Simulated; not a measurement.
# Co3W: scans of the energy surface, part 4 of 4

This session takes Co3W and sets out to relax the cell and disturb the structure and relax it again.

DFT PBEsol, scalar-relativistic, plane waves, PAW.

### Step 9. Single point of the disturbed structure

input.yaml reads:

```yaml
crystal:
  lattice:
    - [5.0457206186, 0.0, 0.0]
    - [-2.5228603093, 4.3697222361, 0.0]
    - [0.0, 0.0, 4.0450818378]
  atoms:
    - { symbol: Co, position: [0.8745868397, 0.7157453217, 0.2045017831], spin: 0.35 }
    - { symbol: Co, position: [0.241376598, 0.9004574535, 0.7307971981], spin: 0.35 }
    - { symbol: Co, position: [0.3045911401, 0.146219978, 0.2791703384], spin: 0.35 }
    - { symbol: Co, position: [0.1622844731, 0.3437829551, 0.7404914969], spin: 0.35 }
    - { symbol: Co, position: [0.824230698, 0.1651240204, 0.2618852532], spin: 0.35 }
    - { symbol: Co, position: [0.6103616244, 0.791753494, 0.7572412783], spin: 0.35 }
    - { symbol: W, position: [0.3168808411, 0.6449450484, 0.2698449669] }
    - { symbol: W, position: [0.6656877856, 0.2919717288, 0.7560676851] }
basis:
  ecutwfc: 420
kpoints:
  mp_grid: { grid: [12, 12, 8] }
hamiltonian:
  xc: pbesol
scf:
  occupations: { method: gaussian, width: 0.15 }
output:
  forces: true
  stress: true
  eigenvalues: true
  populations: true
magnetization:
  spin_polarized: true
```

The run is started by

```console
dft run input.yaml --threads 2 --pin off --max-ram 5120MiB --backend cpu --events-out ev --progress --plain --runs-dir out
```

Log:

```text
Warning: RAYON_NUM_THREADS=2 ignored (pool sized by the plan → 2); use --threads N
Engine: dft, x86_64-unknown-linux-gnu
Pseudopotentials: kind: paw
Pseudopotential: Co, paw, valence charge 17, recommended cutoff 420 eV (normal), Co.paw
Pseudopotential: W, paw, valence charge 14, recommended cutoff 420 eV (normal), W.paw
Functional definition: PBEsol
  exchange = pbesol_x
  correlation = pbesol_c
Crystal: 8 atoms, lattice volume = 89.188 Å³
Basis set: ecut = 420 eV, 1723 PW (Γ), exchange–correlation on 72×72×60 points (8 copies of the dense FFT grid, shifted against one another)
Bands: 80, of which v1, the nominal top of the filled ones, is band 65 counted from 1 (64 counted from 0)
Symmetry: 1 space group operations
Space group: P1 (ITA 1), of the structure as read, at distance tolerance 4.5e-5 Å
Magnetic group: BNS 1.1 (UNI 1), of the structure as read, at distance tolerance 4.5e-5 Å
k-points: 580 of 1152 (time reversal used)
Non-local potential: Co, projectors of the file, l = 0: 3, l = 1: 2, l = 2: 3, l = 3: 1
Non-local potential: W, projectors of the file, l = 0: 3, l = 1: 2, l = 2: 2, l = 3: 1
PAW form: soft (Blöchl's): semilocal exchange-correlation on the pseudo side does not see the compensation charge
PAW frozen core: Co, regenerated for the run's functional, and the local potential with it (the file was generated under x = pbe(κ = 0.804, μ = 0.2195149727645171), c = pbe(β = 0.06672455060314922))
PAW frozen core: W, regenerated for the run's functional, and the local potential with it (the file was generated under x = pbe(κ = 0.804, μ = 0.2195149727645171), c = pbe(β = 0.06672455060314922))
PAW one-centre angular grid: Co, 590 points (default); XC on 64 Gauss nodes
PAW one-centre angular grid: W, 590 points (default); XC on 64 Gauss nodes
Initial density: superposition of atomic densities (chi_scale 0.1, normalization cell)
Starting moments: Σ|m| = 2.1 μB on 6 of 8 sites
Initial wavefunctions: pseudopotential atomic-orbital guess
Functional: x = pbesol(κ = 0.804, μ = 0.12345679012345678), c = pbesol(β = 0.046)
SCF iter   1: F=—  HF=-51066.199958 eV  |F-HF|=—  |Δ(HF+E_count)|=         —  Δρ=8.74e-2 (↑8.74e-2 ↓7.19e-2)  dr2=1.36e1  dr2_m=1.73e-1  M=1.313 μB ∫|m|=1.564 μB  β_m=0.30  ethr=3.10e-3  ⟨swp⟩=6.1  Hψ=309294  notcnv=0  defer=27
Mixer restart at iter 1: flushing history
preconditioner: auto → Kerker (q_TF=auto, 2.905 Å⁻¹)  [metal: Δε(μ)=0.000 eV  Ē_g=5.719 eV  σ=0.150 eV  W_gap=0.00  n_scr=32 (ndim 8)  ℏωp=31.9 eV  f_vac=0.000  D(μ)=9.55/eV (n_scr^D=136)]
spin=Collinear: Kerker preconditioning applied to the charge; magnetization (m = ρ↑ − ρ↓) channel mixes plain (no charge-response kernel on spin).
SCF iter   2: F=—  HF=-51060.835209 eV  |F-HF|=—  |Δ(HF+E_count)|=    5.36e0  Δρ=2.91e-2 (↑2.70e-2 ↓2.91e-2)  dr2=2.59e0  dr2_m=1.54e-1  M=1.757 μB ∫|m|=2.139 μB  β_m=0.31  ethr=3.10e-3  ⟨swp⟩=2.0  Hψ=151148  notcnv=0  defer=4794
SCF iter   3: F=—  HF=-51063.760036 eV  |F-HF|=—  |Δ(HF+E_count)|=    2.92e0  Δρ=2.67e-2 (↑2.67e-2 ↓2.39e-2)  dr2=2.57e0  dr2_m=1.03e-1  M=1.765 μB ∫|m|=2.213 μB  β_m=0.62  ethr=1.99e-3  ⟨swp⟩=2.0  Hψ=109130  notcnv=0  defer=4929
SCF iter   4: F=—  HF=-51068.732151 eV  |F-HF|=—  |Δ(HF+E_count)|=    4.97e0  Δρ=2.15e-2 (↑2.15e-2 ↓1.91e-2)  dr2=1.74e0  dr2_m=1.20e-2  M=1.646 μB ∫|m|=2.233 μB  β_m=0.77  ethr=1.98e-3  ⟨swp⟩=3.0  Hψ=158701  notcnv=0  defer=4929
SCF iter   5: F=—  HF=-51068.840419 eV  |F-HF|=—  |Δ(HF+E_count)|=   1.08e-1  Δρ=1.13e-2 (↑9.09e-3 ↓1.13e-2)  dr2=2.04e-1  dr2_m=2.90e-3  M=1.568 μB ∫|m|=2.165 μB  β_m=0.84  ethr=1.34e-3  ⟨swp⟩=2.3  Hψ=146840  notcnv=0  defer=5195
SCF iter   6: F=—  HF=-51068.853873 eV  |F-HF|=—  |Δ(HF+E_count)|=   1.35e-2  Δρ=8.35e-3 (↑7.51e-3 ↓8.35e-3)  dr2=1.35e-1  dr2_m=4.87e-4  M=1.587 μB ∫|m|=2.202 μB  β_m=0.76  ethr=1.57e-4  ⟨swp⟩=2.0  Hψ=176997  notcnv=0  defer=5195
Error: SIGTERM received: cancelled by the caller after 6 completed SCF iterations
```

It took 2.4 min on 2 threads of Intel Xeon 6975P-C (Granite Rapids), shared host.

It was stopped at the time limit.

### Step 10. Outcome

What follows sums up all 4 parts. Changes of volume or cell count from the first structure of part 1.

| quantity | value |
| --- | --- |
| relaxed cell | a = 5.046 Å, b = 5.046 Å, c = 4.045 Å, α = 90.00°, β = 90.00°, γ = 120.00° |
| space group (0.01 Å) | P6_3/mmc (No. 194) |
| volume | 11.15 Å³/atom |
| formation energy (elements from runs with the same settings, not shown) | -0.14 eV/atom |
| total moment | 1.53 μB/cell |
| atom 6 moved 0.75 A | timeout |
| all atoms moved at random, sigma 0.15 A a component | timeout |

**Reading.** The relaxed volume is 4.6 % smaller than at the start. That is more than thermal expansion of the reported cell explains. Symmetry broken, then relaxed, step 6: this part did not finish, so it gives no result. Test of stability by relaxation, step 8: this part did not finish, so it gives no result. Spin-orbit coupling is left out for W.
